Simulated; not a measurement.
# GaHCl₂ (singlet): one geometry, many settings at distance Cl1–Ga2 = 1.923 Å

What do other methods and options give for GaHCl₂ (singlet) at this geometry, and how long do they take?

The runs use an electronic-structure code, Gaussian basis; the settings change from run to run.

47 further runs of the same task are left out: 12 for a known fault of the program, 3 for a mislabelled method, 29 that didn't finish, 3 set aside as unsound or not needed.

## 1. The system

The geometry derives from a PBE0/def2-TZVP stationary point (not a proven minimum). One bond is set to the value named and the two fragments are kept rigid. No spin-orbit coupling is included. The filled d shell of Ga may be among the frozen orbitals whatever the setting's name suggests; the logs give the count.

4 atoms, charge 0, spin multiplicity 1.

Atoms are counted from 1 here; the program's logs count them from 0.

Bond lengths: Cl1–Ga2 1.923 Å, Ga2–Cl3 2.129 Å, Ga2–H4 1.545 Å. Angles: Cl1–Ga2–Cl3 115.3°, Cl1–Ga2–H4 122.3°, Cl3–Ga2–H4 122.3°.

## 2. NEVPT2(6,3)/6-31G

in.yaml

```yaml
crystal:
  periodic: [false, false, false]
  atoms:
    - {symbol: Cl, position_ang: [0.000000, -0.497145, 1.668247]}
    - {symbol: Ga, position_ang: [0.000000, 0.531496, 0.043493]}
    - {symbol: Cl, position_ang: [0.000000, -0.607152, -1.755019]}
    - {symbol: H, position_ang: [0.000000, 2.076662, 0.043493]}
basis:
  gaussian: {orbitals: 6-31G}
correlation: {method: sc_nevpt2, electrons: valence, active_space: {window: {electrons: 6, orbitals: 3}}}
```

Command:

```console
dft run in.yaml --threads 1 --pin off --events-out ev --progress --plain --max-ram 2393MiB
```

Output:

```text
Functional definition: HF
  name "HF"
  cite "Fock, Z. Phys. 61, 126 (1930) doi:10.1007/BF01340294"
  parent pbe
  exchange = exact_x
  correlation = 0
570 factors; integrals over basis functions are off by at most 6.4e-4 eV
mean field evaluation 1: about -77347.4746 eV, gradient 1.6e1 eV
mean field evaluation 2: about -77347.5298 eV, gradient 1.7e1 eV
mean field evaluation 4: about -77348.5281 eV, gradient 1.7e0 eV
mean field evaluation 8: about -77348.5376 eV, gradient 3.3e-5 eV
mean field -77348.53760900 eV, -2842.5063284091 hartree, gradient 7.3e-6 eV, S^2 0.000000; 0 other end points of the search recorded, 0 dependent functions left out
reference -77348.53760900 eV, -2842.5063284091 hartree; 33, 33 occupied and 24, 24 virtual orbitals, 570 factors
state -77348.53760900 eV, -2842.5063284091 hartree
state -77348.53760900 eV, -2842.5063284091 hartree; corrected -77356.19715712 eV, -2842.7878116105 hartree
WARN: 3 active orbitals are nearly empty or full. The corrections depend on them more than the energy does, and are more stable in an active space without them
Total energy: -77356.19715712 eV, -2842.7878116105 hartree
```

Run time: 14 s. Hardware: 1 thread of Intel Xeon at 2.50GHz, shared host.

From the report: 1 determinant; active occupations 2.00, 2.00, 2.00. The report marks this result as in doubt.

## 3. BCCD on RHF/6-31G

Edit in.yaml of step 2 so:

```diff
@@ -9,2 +9,4 @@
   gaussian: {orbitals: 6-31G}
-correlation: {method: sc_nevpt2, electrons: valence, active_space: {window: {electrons: 6, orbitals: 3}}}
+magnetization: {spin_polarized: false}
+correlation: {method: bccd, electrons: valence}
+output: {forces: true}
```

Same command.

Output, cut to the lines that bear on the results:

```text
Functional definition: HF
  name "HF"
  cite "Fock, Z. Phys. 61, 126 (1930) doi:10.1007/BF01340294"
  parent pbe
[...]
570 factors; integrals over basis functions are off by at most 6.4e-4 eV
[...]
mean field -77348.53760900 eV, -2842.5063284091 hartree, gradient 7.3e-6 eV, S^2 0.000000; 0 other end points of the search recorded, 0 dependent functions left out
19 core orbitals not correlated: weight in the atoms' cores, before any rotation towards them, 1.000 or more for the frozen orbitals, at most 0.000 for the correlated occupied ones
reference -77348.53760900 eV, -2842.5063284091 hartree; 14, 14 occupied and 24, 24 virtual orbitals, 570 factors
second order -7.75043199 eV of doubles, -0.00000000 eV of singles
cycle   1  -7.48293192 eV  change    2.7e-1 eV  update   7.5e-2
[...]
cycle   9  -7.76234122 eV  change   -1.1e-5 eV  update   5.5e-6
[...]
Total energy: -77356.29995022 eV, -2842.7915891874 hartree
Atom 0 at     0.000000    -0.497145     1.668247 Å, force     0.000000    -3.953061     6.308821 eV/Å
Atom 1 at     0.000000     0.531496     0.043493 Å, force    -0.000000     4.508282    -4.655531 eV/Å
Atom 2 at     0.000000    -0.607152    -1.755019 Å, force     0.000000    -0.811547    -1.520576 eV/Å
Atom 3 at     0.000000     2.076662     0.043493 Å, force    -0.000000     0.256325    -0.132713 eV/Å
Dipole moment:     0.000000     0.439943     0.179331 e Å
```

It took 10 s on 1 thread of Intel Xeon at 2.50GHz, shared host.

From the report: correlation -7.7623 eV; largest double amplitude 0.02.

## 4. CCSDT(Q) on RHF/STO-3G

Edit in.yaml of step 3 so:

```diff
@@ -8,5 +8,5 @@
 basis:
-  gaussian: {orbitals: 6-31G}
+  gaussian: {orbitals: STO-3G, point_charges: [{charge: 1.00, position_ang: [3.491, 0.938, -0.344]}]}
 magnetization: {spin_polarized: false}
-correlation: {method: bccd, electrons: valence}
+correlation: {method: ccsdt_q, electrons: outside_noble_gas}
 output: {forces: true}
```

Launched as before.

Output, cut to the lines that bear on the results:

```text
Functional definition: HF
  name "HF"
  cite "Fock, Z. Phys. 61, 126 (1930) doi:10.1007/BF01340294"
  parent pbe
[...]
581 factors; integrals over basis functions are off by at most 3.7e-8 eV
[...]
mean field -76483.96250704 eV, -2810.7337794421 hartree, gradient 7.1e-6 eV, S^2 0.000000; 0 other end points of the search recorded, 0 dependent functions left out
24 core orbitals not correlated, not the lowest: weight in the atoms' cores, before any rotation towards them, 0.444 or more for the frozen orbitals, at most 0.407 for the correlated occupied ones
reference -76483.96250704 eV, -2810.7337794421 hartree; 9, 9 occupied and 4, 4 virtual orbitals, 581 factors
second order -0.93015372 eV of doubles, -0.00000000 eV of singles
cycle   1  -1.09124821 eV  change   -1.6e-1 eV  update   6.0e-2
[...]
cycle  11  -1.27249208 eV  change    1.4e-6 eV  update   2.0e-6
perturbative correction -0.00077893 eV, -0.0000286251 hartree
[...]
Total energy: -76485.23577806 eV, -2810.7805712887 hartree
Atom 0 at     0.000000    -0.497145     1.668247 Å, force     0.137169    -0.956965     1.369138 eV/Å
Atom 1 at     0.000000     0.531496     0.043493 Å, force    -0.815666     2.287874    -1.555497 eV/Å
Atom 2 at     0.000000    -0.607152    -1.755019 Å, force     0.211985     0.559638     0.570150 eV/Å
Atom 3 at     0.000000     2.076662     0.043493 Å, force     0.215875    -1.905722    -0.310599 eV/Å
Dipole moment:    -0.124305     0.321552     0.118704 e Å
```

Wall time 26 s (1 thread of Intel Xeon at 2.50GHz, shared host).

From the report: correlation -1.2733 eV; T1 0.011; largest double amplitude 0.04.

## 5. CISD/cc-pVDZ

in.yaml

```yaml
crystal:
  periodic: [false, false, false]
  atoms:
    - {symbol: Cl, position_ang: [0.000000, -0.497145, 1.668247]}
    - {symbol: Ga, position_ang: [0.000000, 0.531496, 0.043493]}
    - {symbol: Cl, position_ang: [0.000000, -0.607152, -1.755019]}
    - {symbol: H, position_ang: [0.000000, 2.076662, 0.043493]}
basis:
  gaussian: {orbitals: cc-pVDZ}
correlation: {active_space: {ras: {orbitals: [9, 0, 35], electrons: 18, max_holes: 2, max_particles: 2}, fixed_orbitals: true}}
accuracy: high
output: {forces: true}
```

The command is unchanged.

Output, cut to the lines that bear on the results:

```text
Functional definition: HF
  name "HF"
  cite "Fock, Z. Phys. 61, 126 (1930) doi:10.1007/BF01340294"
  parent pbe
[...]
1493 factors; integrals over basis functions are off by at most 4.4e-9 eV
[...]
mean field -77359.22517113 eV, -2842.8990890730 hartree, gradient 3.0e-8 eV, S^2 0.000000; 0 other end points of the search recorded, 0 dependent functions left out
reference -77359.22517113 eV, -2842.8990890730 hartree; 33, 33 occupied and 35, 35 virtual orbitals, 1493 factors
state -77367.85384670 eV, -2843.2161870515 hartree
[...]
Total energy: -77367.85384670 eV, -2843.2161870515 hartree
Atom 0 at     0.000000    -0.497145     1.668247 Å, force     0.000000    -3.605693     5.767030 eV/Å
Atom 1 at     0.000000     0.531496     0.043493 Å, force     0.000000     3.725330    -4.901576 eV/Å
Atom 2 at     0.000000    -0.607152    -1.755019 Å, force     0.000000    -0.316277    -0.737732 eV/Å
Atom 3 at     0.000000     2.076662     0.043493 Å, force    -0.000000     0.196641    -0.127721 eV/Å
Dipole moment:    -0.000000     0.261142     0.202518 e Å
```

Wall time 31 s (1 thread of Intel Xeon at 2.50GHz, shared host).

From the report: 74,062 determinants.

## 6. BCCD on RHF/cc-pVDZ

Edit in.yaml of step 5 so:

```diff
@@ -9,4 +9,4 @@
   gaussian: {orbitals: cc-pVDZ}
-correlation: {active_space: {ras: {orbitals: [9, 0, 35], electrons: 18, max_holes: 2, max_particles: 2}, fixed_orbitals: true}}
-accuracy: high
-output: {forces: true}
+magnetization: {spin_polarized: false}
+correlation: {method: bccd, electrons: outside_noble_gas}
+scf: {lower_state_search: light}
```

The command is unchanged.

Output, cut to the lines that bear on the results:

```text
Functional definition: HF
  name "HF"
  cite "Fock, Z. Phys. 61, 126 (1930) doi:10.1007/BF01340294"
  parent pbe
[...]
760 factors; integrals over basis functions are off by at most 8.3e-4 eV
[...]
mean field -77359.22491911 eV, -2842.8990798113 hartree, gradient 1.1e-6 eV, S^2 0.000000; 0 other end points of the search recorded, 0 dependent functions left out
24 core orbitals not correlated: weight in the atoms' cores, before any rotation towards them, 0.937 or more for the frozen orbitals, at most 0.056 for the correlated occupied ones
reference -77359.22491911 eV, -2842.8990798113 hartree; 9, 9 occupied and 35, 35 virtual orbitals, 760 factors
second order -8.87758434 eV of doubles, -0.00000000 eV of singles
cycle   1  -9.52376470 eV  change   -6.5e-1 eV  update   5.9e-2
[...]
cycle   8  -9.72171648 eV  change   -1.7e-5 eV  update   1.6e-5
Total energy: -77368.94663559 eV, -2843.2563463023 hartree
```

It took 6.5 s on 1 thread of Intel Xeon at 2.50GHz, shared host.

From the report: correlation -9.7217 eV; largest double amplitude 0.03.

## 7. The runs in one table

Where basis and cores are those of an earlier RCCSDT(Q)/cc-pVDZ run (-77369.1821 eV), and the state is the same kind, the miss against it is given. † marks a result that the program doubts.

| level | correlated | functions | energy (eV) | from RCCSDT(Q) (meV) | time |
| --- | --- | --- | --- | --- | --- |
| NEVPT2(6,3)/6-31G † | valence | 57 | -77356.1972 |  | 14 s |
| BCCD on RHF/6-31G | valence | 57 | -77356.3000 |  | 10 s |
| CCSDT(Q) on RHF/STO-3G (beside a point charge) | outside noble gas | 37 | -76485.2358 |  | 26 s |
| CISD/cc-pVDZ | outside noble gas | 68 | -77367.8538 | 1328.3 | 31 s |
| BCCD on RHF/cc-pVDZ | outside noble gas | 68 | -77368.9466 | 235.5 | 6.5 s |

## 8. Results

```
quantity                       value
    runs                           5
quickest  BCCD on RHF/cc-pVDZ, 6.5 s
 slowest          CISD/cc-pVDZ, 31 s
```

Total energies in different bases, with other cores or another treatment of relativity can't be set against each other. CISD/cc-pVDZ took 5 times as long as BCCD on RHF/cc-pVDZ; the jobs differ in more than the method. Among the correlated runs with a miss given, it spans +235 to +1328 meV.
